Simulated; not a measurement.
# B2GeH (doublet): PBE, r2SCAN, PBE0, B3LYP, wB97M-V, B2PLYP, RPA-PBE over vertical spin and charge gaps, cc-pVTZ

How well do these functionals follow the top wave-function level for B2GeH (doublet) over vertical spin and charge gaps?

Program: an electronic-structure code, Gaussian basis. Level of theory: cc-pVTZ, all electrons in the functionals, frozen cores in the correlation of double hybrids and RPA. These are calculated values, not measurements.

The runs, in order: PBE, r2SCAN, PBE0, B3LYP, wB97M-V, B2PLYP, RPA-PBE, at charge 0, doublet; charge 0, quartet; charge 1, singlet; charge 1, triplet.

5 further runs of the same task are left out: 5 set aside as unsound or not needed.

### 1 The geometry

The geometry is a PBE0/def2-TZVP stationary point (not a proven minimum). No spin-orbit coupling is included. The filled d shell of Ge may be among the frozen orbitals whatever the setting's name suggests; the logs give the count.

4 atoms, charge 0, spin multiplicity 2.

Atoms are counted from 1 here; the program's logs count them from 0.

Bond lengths: B1–B2 1.556 Å, B1–Ge3 1.872 Å, B2–Ge3 2.134 Å, B2–H4 1.183 Å. Angles: B2–B1–Ge3 76.4°, B1–B2–Ge3 58.5°, B1–B2–H4 161.7°, Ge3–B2–H4 139.8°, B1–Ge3–B2 45.1°.

No dispersion term is added; wB97M-V holds VV10 nonlocal correlation. B3LYP takes the VWN-RPA correlation.

The geometry shown and the zero of energy belong to the point charge 0, doublet. The yardstick, UCCSD(T), and other wave-function levels (R restricted, U unrestricted, valence and pair active spaces) come from earlier runs.

### 2 PBE, charge 0, doublet

File in.yaml:

```yaml
crystal:
  periodic: [false, false, false]
  atoms:
    - {symbol: B, position_ang: [0.000000, -1.029260, 1.071367]}
    - {symbol: B, position_ang: [0.000000, 0.408908, 1.666092]}
    - {symbol: Ge, position_ang: [0.000000, 0.074225, -0.441263]}
    - {symbol: H, position_ang: [0.000000, 1.304568, 2.439302]}
basis:
  gaussian: {orbitals: cc-pVTZ}
magnetization: {spin_polarized: true, initial_magnetization: 1}
hamiltonian: {xc: {name: PBE}}
output: {orbitals: {seedname: orbitals}}
```

Run with:

```bash
dft run in.yaml --threads 2 --pin off --events-out ev --progress --plain --max-ram 24576MiB --backend cuda --devices 0, --max-vram 18GiB
```

Log, cut to the lines that bear on the results:

```text
Functional definition: PBE
  name "PBE"
  cite "Perdew, Burke & Ernzerhof, Phys. Rev. Lett. 77, 3865 (1996) doi:10.1103/PhysRevLett.77.3865"
  parent pbe
[...]
841 factors; their error is unknown
[...]
mean field -57873.78557493 eV, -2126.8223916179 hartree, gradient 3.7e-5 eV, S^2 0.754070; 8 other end points of the search recorded, 0 dependent functions left out
reference -57873.78560687 eV, -2126.8223927917 hartree; 22, 21 occupied and 95, 96 virtual orbitals, 841 factors
Total energy: -57873.78560687 eV, -2126.8223927917 hartree
```

Run time: 7 s. Hardware: 1 × H100 (card shared with other runs) with 2 threads of AMD EPYC 7R13, shared host; peak host memory 0.77 GiB.

From the report: ⟨S²⟩ of the determinant 0.754 (pure doublet: 0.75).

### 3 PBE, charge 0, quartet

Changes to in.yaml since step 2:

```diff
@@ -9,3 +9,3 @@
   gaussian: {orbitals: cc-pVTZ}
-magnetization: {spin_polarized: true, initial_magnetization: 1}
+magnetization: {spin_polarized: true, initial_magnetization: 3}
 hamiltonian: {xc: {name: PBE}}
```

Launched as before.

Log, cut to the lines that bear on the results:

```text
Functional definition: PBE
  name "PBE"
  cite "Perdew, Burke & Ernzerhof, Phys. Rev. Lett. 77, 3865 (1996) doi:10.1103/PhysRevLett.77.3865"
  parent pbe
[...]
841 factors; their error is unknown
[...]
mean field -57871.67040482 eV, -2126.7446605500 hartree, gradient 9.1e-6 eV, S^2 3.757554; 14 other end points of the search recorded, 0 dependent functions left out
reference -57871.67043782 eV, -2126.7446617629 hartree; 23, 20 occupied and 94, 97 virtual orbitals, 841 factors
Total energy: -57871.67043782 eV, -2126.7446617629 hartree
```

Wall time 6 s (1 × H100 (card shared with other runs) with 2 threads of AMD EPYC 7R13, shared host); peak host memory 0.79 GiB.

From the report: ⟨S²⟩ of the determinant 3.758 (pure quartet: 3.75).

From charge 0, doublet: +48.8 kcal/mol.

### 4 PBE, charge 1, singlet

Changes to in.yaml since step 3:

```diff
@@ -9,3 +9,4 @@
   gaussian: {orbitals: cc-pVTZ}
-magnetization: {spin_polarized: true, initial_magnetization: 3}
+total_charge: 1
+magnetization: {spin_polarized: true, initial_magnetization: 0}
 hamiltonian: {xc: {name: PBE}}
```

Run with:

```bash
dft run in.yaml --threads 1 --pin off --events-out ev --progress --plain --max-ram 4096MiB --backend cpu
```

Log, cut to the lines that bear on the results:

```text
Functional definition: PBE
  name "PBE"
  cite "Perdew, Burke & Ernzerhof, Phys. Rev. Lett. 77, 3865 (1996) doi:10.1103/PhysRevLett.77.3865"
  parent pbe
[...]
841 factors; their error is unknown
[...]
mean field -57864.69119638 eV, -2126.4881793707 hartree, gradient 1.3e-5 eV, S^2 0.729796; 17 other end points of the search recorded, 0 dependent functions left out
reference -57864.69123112 eV, -2126.4881806471 hartree; 21, 21 occupied and 96, 96 virtual orbitals, 841 factors
Total energy: -57864.69123112 eV, -2126.4881806471 hartree
```

Wall time 27 s (1 thread of AMD EPYC 7R13, shared host); peak memory 0.27 GiB.

From the report: ⟨S²⟩ of the determinant 0.730 (pure singlet: 0.00). The determinant is far from a pure spin state, so its energy mixes those of several spin states (harmless only where they are near-degenerate, as at dissociation).

From charge 0, doublet: +209.7 kcal/mol.

### 5 PBE, charge 1, triplet

Changes to in.yaml since step 4:

```diff
@@ -10,3 +10,3 @@
 total_charge: 1
-magnetization: {spin_polarized: true, initial_magnetization: 0}
+magnetization: {spin_polarized: true, initial_magnetization: 2}
 hamiltonian: {xc: {name: PBE}}
```

Run with:

```bash
dft run in.yaml --threads 2 --pin off --events-out ev --progress --plain --max-ram 24576MiB --backend cuda --devices 0, --max-vram 18GiB
```

Log, cut to the lines that bear on the results:

```text
Functional definition: PBE
  name "PBE"
  cite "Perdew, Burke & Ernzerhof, Phys. Rev. Lett. 77, 3865 (1996) doi:10.1103/PhysRevLett.77.3865"
  parent pbe
[...]
841 factors; their error is unknown
[...]
mean field -57864.68002920 eV, -2126.4877689842 hartree, gradient 1.2e-5 eV, S^2 2.003921; 7 other end points of the search recorded, 0 dependent functions left out
reference -57864.68006532 eV, -2126.4877703116 hartree; 22, 20 occupied and 95, 97 virtual orbitals, 841 factors
Total energy: -57864.68006532 eV, -2126.4877703116 hartree
```

It took 9.5 s on 1 × H100 (card shared with other runs) with 2 threads of AMD EPYC 7R13, shared host; peak host memory 0.77 GiB.

From the report: ⟨S²⟩ of the determinant 2.004 (pure triplet: 2.00).

From charge 0, doublet: +210.0 kcal/mol.

### 6 r2SCAN, charge 0, doublet

Changes to in.yaml since step 5:

```diff
@@ -9,5 +9,3 @@
   gaussian: {orbitals: cc-pVTZ}
-total_charge: 1
-magnetization: {spin_polarized: true, initial_magnetization: 2}
-hamiltonian: {xc: {name: PBE}}
-output: {orbitals: {seedname: orbitals}}
+magnetization: {spin_polarized: true, initial_magnetization: 1}
+hamiltonian: {xc: {name: r2SCAN}}
```

Same command.

Log, cut to the lines that bear on the results:

```text
Functional definition: r2SCAN
  name "r2SCAN"
  cite "Furness, Kaplan, Ning, Perdew & Sun, J. Phys. Chem. Lett. 11, 8208 (2020) doi:10.1021/acs.jpclett.0c02405"
  cite "Furness, Kaplan, Ning, Perdew & Sun, J. Phys. Chem. Lett. 11, 9248 (2020) doi:10.1021/acs.jpclett.0c03077"
  parent r2scan
[...]
841 factors; their error is unknown
[...]
mean field -57883.27578422 eV, -2127.1711503766 hartree, gradient 2.3e-5 eV, S^2 0.759192; 7 other end points of the search recorded, 0 dependent functions left out
reference -57883.27579669 eV, -2127.1711508348 hartree; 22, 21 occupied and 95, 96 virtual orbitals, 841 factors
Total energy: -57883.27579669 eV, -2127.1711508348 hartree
```

It took 6 s on 1 × H100 (card shared with other runs) with 2 threads of AMD EPYC 7R13, shared host; peak host memory 0.81 GiB.

From the report: ⟨S²⟩ of the determinant 0.759 (pure doublet: 0.75).

### 7 r2SCAN, charge 0, quartet

Changes to in.yaml since step 6:

```diff
@@ -9,3 +9,4 @@
   gaussian: {orbitals: cc-pVTZ}
-magnetization: {spin_polarized: true, initial_magnetization: 1}
+magnetization: {spin_polarized: true, initial_magnetization: 3}
 hamiltonian: {xc: {name: r2SCAN}}
+output: {forces: true}
```

Launched as before.

Log:

```text
Functional definition: r2SCAN
  name "r2SCAN"
  cite "Furness, Kaplan, Ning, Perdew & Sun, J. Phys. Chem. Lett. 11, 8208 (2020) doi:10.1021/acs.jpclett.0c02405"
  cite "Furness, Kaplan, Ning, Perdew & Sun, J. Phys. Chem. Lett. 11, 9248 (2020) doi:10.1021/acs.jpclett.0c03077"
  parent r2scan
  parameter k0 = 0.174
  parameter k1 = 0.065
  parameter a1 = 4.9479
  exchange = r2scan_x(k0 = k0, k1 = k1, a1 = a1)
  correlation = r2scan_c
841 factors; their error is unknown
mean field evaluation 1: about -57874.2500 eV, gradient 3.2e1 eV
mean field evaluation 2: about -57845.0832 eV, gradient 6.4e1 eV
mean field evaluation 4: about -57880.7607 eV, gradient 7.8e0 eV
mean field evaluation 8: about -57881.2043 eV, gradient 1.1e-1 eV
mean field evaluation 16: about -57881.1924 eV, gradient 5.2e-3 eV
mean field evaluation 32: about -57881.4302 eV, gradient 2.8e-2 eV
mean field evaluation 64: about -57880.8528 eV, gradient 5.9e0 eV
mean field evaluation 96: about -57881.3996 eV, gradient 2.5e-1 eV
mean field -57881.43033871 eV, -2127.1033315051 hartree, gradient 6.0e-9 eV, S^2 3.769145; 6 other end points of the search recorded, 0 dependent functions left out
the calculation of the forces begins
reference -57881.43035160 eV, -2127.1033319788 hartree; 23, 20 occupied and 94, 97 virtual orbitals, 841 factors
Total energy: -57881.43035160 eV, -2127.1033319788 hartree
Atom 0 at     0.000000    -1.029260     1.071367 Å, force    -0.000000    -2.622844     2.669367 eV/Å
Atom 1 at     0.000000     0.408908     1.666092 Å, force    -0.000000     0.186487    -0.637540 eV/Å
Atom 2 at     0.000000     0.074225    -0.441263 Å, force    -0.000000     2.382082    -1.821255 eV/Å
Atom 3 at     0.000000     1.304568     2.439302 Å, force     0.000000     0.054275    -0.210573 eV/Å
Dipole moment:    -0.000000     0.134689    -0.189539 e Å
```

It took 12 s on 1 × H100 (card shared with other runs) with 2 threads of AMD EPYC 7R13, shared host; peak host memory 0.81 GiB.

From the report: ⟨S²⟩ of the determinant 3.769 (pure quartet: 3.75).

From charge 0, doublet: +42.6 kcal/mol.

### 8 r2SCAN, charge 1, singlet

Changes to in.yaml since step 7:

```diff
@@ -9,4 +9,4 @@
   gaussian: {orbitals: cc-pVTZ}
-magnetization: {spin_polarized: true, initial_magnetization: 3}
+total_charge: 1
+magnetization: {spin_polarized: true, initial_magnetization: 0}
 hamiltonian: {xc: {name: r2SCAN}}
-output: {forces: true}
```

Run with:

```bash
dft run in.yaml --threads 1 --pin off --events-out ev --progress --plain --max-ram 4096MiB --backend cpu
```

Log, cut to the lines that bear on the results:

```text
Functional definition: r2SCAN
  name "r2SCAN"
  cite "Furness, Kaplan, Ning, Perdew & Sun, J. Phys. Chem. Lett. 11, 8208 (2020) doi:10.1021/acs.jpclett.0c02405"
  cite "Furness, Kaplan, Ning, Perdew & Sun, J. Phys. Chem. Lett. 11, 9248 (2020) doi:10.1021/acs.jpclett.0c03077"
  parent r2scan
[...]
841 factors; their error is unknown
[...]
mean field -57874.19519356 eV, -2126.8374448248 hartree, gradient 8.3e-6 eV, S^2 0.890003; 17 other end points of the search recorded, 0 dependent functions left out
reference -57874.19520744 eV, -2126.8374453348 hartree; 21, 21 occupied and 96, 96 virtual orbitals, 841 factors
Total energy: -57874.19520744 eV, -2126.8374453348 hartree
```

Run time: 63 s. Hardware: 1 thread of AMD EPYC 7R13, shared host; peak memory 0.34 GiB.

From the report: ⟨S²⟩ of the determinant 0.890 (pure singlet: 0.00). The determinant is far from a pure spin state, so its energy mixes those of several spin states (harmless only where they are near-degenerate, as at dissociation).

From charge 0, doublet: +209.4 kcal/mol.

### 9 r2SCAN, charge 1, triplet

Changes to in.yaml since step 8:

```diff
@@ -10,3 +10,4 @@
 total_charge: 1
-magnetization: {spin_polarized: true, initial_magnetization: 0}
+magnetization: {spin_polarized: true, initial_magnetization: 2}
 hamiltonian: {xc: {name: r2SCAN}}
+output: {forces: true}
```

Run with:

```bash
dft run in.yaml --threads 2 --pin off --events-out ev --progress --plain --max-ram 24576MiB --backend cuda --devices 0, --max-vram 18GiB
```

Log:

```text
Functional definition: r2SCAN
  name "r2SCAN"
  cite "Furness, Kaplan, Ning, Perdew & Sun, J. Phys. Chem. Lett. 11, 8208 (2020) doi:10.1021/acs.jpclett.0c02405"
  cite "Furness, Kaplan, Ning, Perdew & Sun, J. Phys. Chem. Lett. 11, 9248 (2020) doi:10.1021/acs.jpclett.0c03077"
  parent r2scan
  parameter k0 = 0.174
  parameter k1 = 0.065
  parameter a1 = 4.9479
  exchange = r2scan_x(k0 = k0, k1 = k1, a1 = a1)
  correlation = r2scan_c
841 factors; their error is unknown
mean field evaluation 1: about -57865.5265 eV, gradient 3.5e1 eV
mean field evaluation 2: about -57821.5634 eV, gradient 7.7e1 eV
mean field evaluation 4: about -57872.0738 eV, gradient 1.6e1 eV
mean field evaluation 8: about -57874.1932 eV, gradient 1.3e-1 eV
mean field evaluation 16: about -57874.1822 eV, gradient 9.8e-3 eV
mean field evaluation 32: about -57874.1822 eV, gradient 1.1e-5 eV
mean field -57874.18223702 eV, -2126.8369686807 hartree, gradient 1.1e-5 eV, S^2 2.012746; 6 other end points of the search recorded, 0 dependent functions left out
the calculation of the forces begins
reference -57874.18225108 eV, -2126.8369691974 hartree; 22, 20 occupied and 95, 97 virtual orbitals, 841 factors
Total energy: -57874.18225108 eV, -2126.8369691974 hartree
Atom 0 at     0.000000    -1.029260     1.071367 Å, force    -0.000000    -1.865653     0.533822 eV/Å
Atom 1 at     0.000000     0.408908     1.666092 Å, force     0.000000     1.478670     1.952523 eV/Å
Atom 2 at     0.000000     0.074225    -0.441263 Å, force     0.000000     0.513308    -2.377221 eV/Å
Atom 3 at     0.000000     1.304568     2.439302 Å, force    -0.000000    -0.126325    -0.109123 eV/Å
Dipole moment:    -0.000000     0.046347     0.348030 e Å
```

It took 7 s on 1 × H100 (card shared with other runs) with 2 threads of AMD EPYC 7R13, shared host; peak host memory 0.8 GiB.

From the report: ⟨S²⟩ of the determinant 2.013 (pure triplet: 2.00).

From charge 0, doublet: +209.7 kcal/mol.

### 10 PBE0, charge 0, doublet

Changes to in.yaml since step 9:

```diff
@@ -9,5 +9,4 @@
   gaussian: {orbitals: cc-pVTZ}
-total_charge: 1
-magnetization: {spin_polarized: true, initial_magnetization: 2}
-hamiltonian: {xc: {name: r2SCAN}}
-output: {forces: true}
+magnetization: {spin_polarized: true, initial_magnetization: 1}
+hamiltonian: {xc: {name: PBE0}}
+output: {orbitals: {seedname: orbitals}}
```

Launched as before.

Log, cut to the lines that bear on the results:

```text
Functional definition: PBE0
  name "PBE0"
  cite "Adamo & Barone, J. Chem. Phys. 110, 6158 (1999) doi:10.1063/1.478522"
  cite "Perdew, Burke & Ernzerhof, Phys. Rev. Lett. 77, 3865 (1996) doi:10.1103/PhysRevLett.77.3865"
  parent pbe
[...]
898 factors; their error is unknown
[...]
mean field -57875.27306140 eV, -2126.8770557373 hartree, gradient 3.2e-5 eV, S^2 0.759742; 5 other end points of the search recorded, 0 dependent functions left out
reference -57875.27308547 eV, -2126.8770566221 hartree; 22, 21 occupied and 95, 96 virtual orbitals, 898 factors
Total energy: -57875.27308547 eV, -2126.8770566221 hartree
```

Wall time 3 s (1 × H100 (card shared with other runs) with 2 threads of AMD EPYC 7R13, shared host); peak host memory 0.78 GiB.

From the report: ⟨S²⟩ of the determinant 0.760 (pure doublet: 0.75).

### 11 PBE0, charge 0, quartet

Changes to in.yaml since step 10:

```diff
@@ -9,4 +9,4 @@
   gaussian: {orbitals: cc-pVTZ}
-magnetization: {spin_polarized: true, initial_magnetization: 1}
+magnetization: {spin_polarized: true, initial_magnetization: 3}
 hamiltonian: {xc: {name: PBE0}}
-output: {orbitals: {seedname: orbitals}}
+output: {forces: true, orbitals: {seedname: orbitals}}
```

The command is unchanged.

Log, cut to the lines that bear on the results:

```text
Functional definition: PBE0
  name "PBE0"
  cite "Adamo & Barone, J. Chem. Phys. 110, 6158 (1999) doi:10.1063/1.478522"
  cite "Perdew, Burke & Ernzerhof, Phys. Rev. Lett. 77, 3865 (1996) doi:10.1103/PhysRevLett.77.3865"
  parent pbe
[...]
898 factors; their error is unknown
[...]
mean field -57873.31913871 eV, -2126.8052504031 hartree, gradient 3.7e-6 eV, S^2 3.761734; 6 other end points of the search recorded, 0 dependent functions left out
[...]
WARN: the results are in doubt because the forces break the atoms' symmetry
[...]
Total energy: -57873.31916374 eV, -2126.8052513226 hartree
Atom 0 at     0.000000    -1.029260     1.071367 Å, force    -0.225200    -3.255042     2.324942 eV/Å
Atom 1 at     0.000000     0.408908     1.666092 Å, force     0.696843     1.048690    -0.468837 eV/Å
Atom 2 at     0.000000     0.074225    -0.441263 Å, force    -0.080105     2.233685    -1.799215 eV/Å
Atom 3 at     0.000000     1.304568     2.439302 Å, force    -0.391538    -0.027333    -0.056891 eV/Å
Dipole moment:     0.045937     0.197219    -0.192092 e Å
In doubt: the forces break the atoms' symmetry
```

Wall time 10 s (1 × H100 (card shared with other runs) with 2 threads of AMD EPYC 7R13, shared host); peak host memory 0.8 GiB.

From the report: ⟨S²⟩ of the determinant 3.762 (pure quartet: 3.75). Mind the lines of doubt at the end of the log.

From charge 0, doublet: +45.1 kcal/mol.

### 12 PBE0, charge 1, singlet

Changes to in.yaml since step 11:

```diff
@@ -9,4 +9,5 @@
   gaussian: {orbitals: cc-pVTZ}
-magnetization: {spin_polarized: true, initial_magnetization: 3}
+total_charge: 1
+magnetization: {spin_polarized: true, initial_magnetization: 0}
 hamiltonian: {xc: {name: PBE0}}
-output: {forces: true, orbitals: {seedname: orbitals}}
+output: {orbitals: {seedname: orbitals}}
```

Run with:

```bash
dft run in.yaml --threads 1 --pin off --events-out ev --progress --plain --max-ram 4096MiB --backend cpu
```

Log, cut to the lines that bear on the results:

```text
Functional definition: PBE0
  name "PBE0"
  cite "Adamo & Barone, J. Chem. Phys. 110, 6158 (1999) doi:10.1063/1.478522"
  cite "Perdew, Burke & Ernzerhof, Phys. Rev. Lett. 77, 3865 (1996) doi:10.1103/PhysRevLett.77.3865"
  parent pbe
[...]
898 factors; their error is unknown
[...]
mean field -57866.18544472 eV, -2126.5430919841 hartree, gradient 4.5e-6 eV, S^2 0.868903; 8 other end points of the search recorded, 0 dependent functions left out
reference -57866.18547086 eV, -2126.5430929450 hartree; 21, 21 occupied and 96, 96 virtual orbitals, 898 factors
Total energy: -57866.18547086 eV, -2126.5430929450 hartree
```

Wall time 22 s (1 thread of AMD EPYC 7R13, shared host); peak memory 0.42 GiB.

From the report: ⟨S²⟩ of the determinant 0.869 (pure singlet: 0.00). The determinant is far from a pure spin state, so its energy mixes those of several spin states (harmless only where they are near-degenerate, as at dissociation).

From charge 0, doublet: +209.6 kcal/mol.

### 13 PBE0, charge 1, triplet

Changes to in.yaml since step 12:

```diff
@@ -10,4 +10,4 @@
 total_charge: 1
-magnetization: {spin_polarized: true, initial_magnetization: 0}
+magnetization: {spin_polarized: true, initial_magnetization: 2}
 hamiltonian: {xc: {name: PBE0}}
-output: {orbitals: {seedname: orbitals}}
+output: {forces: true, orbitals: {seedname: orbitals}}
```

Run with:

```bash
dft run in.yaml --threads 2 --pin off --events-out ev --progress --plain --max-ram 24576MiB --backend cuda --devices 0, --max-vram 18GiB
```

Log, cut to the lines that bear on the results:

```text
Functional definition: PBE0
  name "PBE0"
  cite "Adamo & Barone, J. Chem. Phys. 110, 6158 (1999) doi:10.1063/1.478522"
  cite "Perdew, Burke & Ernzerhof, Phys. Rev. Lett. 77, 3865 (1996) doi:10.1103/PhysRevLett.77.3865"
  parent pbe
[...]
898 factors; their error is unknown
[...]
mean field -57866.26942104 eV, -2126.5461780571 hartree, gradient 1.9e-5 eV, S^2 2.006791; 5 other end points of the search recorded, 0 dependent functions left out
[...]
Total energy: -57866.26944824 eV, -2126.5461790565 hartree
Atom 0 at     0.000000    -1.029260     1.071367 Å, force     0.000000    -1.820858     0.537452 eV/Å
Atom 1 at     0.000000     0.408908     1.666092 Å, force    -0.000000     1.417135     2.018874 eV/Å
Atom 2 at     0.000000     0.074225    -0.441263 Å, force    -0.000000     0.499151    -2.454420 eV/Å
Atom 3 at     0.000000     1.304568     2.439302 Å, force     0.000000    -0.095428    -0.101906 eV/Å
Dipole moment:    -0.000000     0.047414     0.332348 e Å
```

It took 11 s on 1 × H100 (card shared with other runs) with 2 threads of AMD EPYC 7R13, shared host; peak host memory 0.8 GiB.

From the report: ⟨S²⟩ of the determinant 2.007 (pure triplet: 2.00).

From charge 0, doublet: +207.6 kcal/mol.

### 14 B3LYP, charge 0, doublet

Changes to in.yaml since step 13:

```diff
@@ -9,5 +9,3 @@
   gaussian: {orbitals: cc-pVTZ}
-total_charge: 1
-magnetization: {spin_polarized: true, initial_magnetization: 2}
-hamiltonian: {xc: {name: PBE0}}
-output: {forces: true, orbitals: {seedname: orbitals}}
+magnetization: {spin_polarized: true, initial_magnetization: 1}
+hamiltonian: {xc: {name: B3LYP}}
```

The command is unchanged.

Log, cut to the lines that bear on the results:

```text
Functional definition: B3LYP
  name "B3LYP"
  cite "Stephens, Devlin, Chabalowski & Frisch, J. Phys. Chem. 98, 11623 (1994) doi:10.1021/j100096a001"
  cite "Becke, Phys. Rev. A 38, 3098 (1988) doi:10.1103/PhysRevA.38.3098"
  cite "Lee, Yang & Parr, Phys. Rev. B 37, 785 (1988) doi:10.1103/PhysRevB.37.785"
  cite "Vosko, Wilk & Nusair, Can. J. Phys. 58, 1200 (1980) doi:10.1139/p80-159"
[...]
898 factors; their error is unknown
[...]
mean field -57885.85955527 eV, -2127.2661022112 hartree, gradient 3.1e-5 eV, S^2 0.755654; 3 other end points of the search recorded, 0 dependent functions left out
reference -57885.85975531 eV, -2127.2661095625 hartree; 22, 21 occupied and 95, 96 virtual orbitals, 898 factors
Total energy: -57885.85975531 eV, -2127.2661095625 hartree
```

Wall time 4.4 s (1 × H100 (card shared with other runs) with 2 threads of AMD EPYC 7R13, shared host); peak host memory 0.78 GiB.

From the report: ⟨S²⟩ of the determinant 0.756 (pure doublet: 0.75).

[end of part 1 of 3]
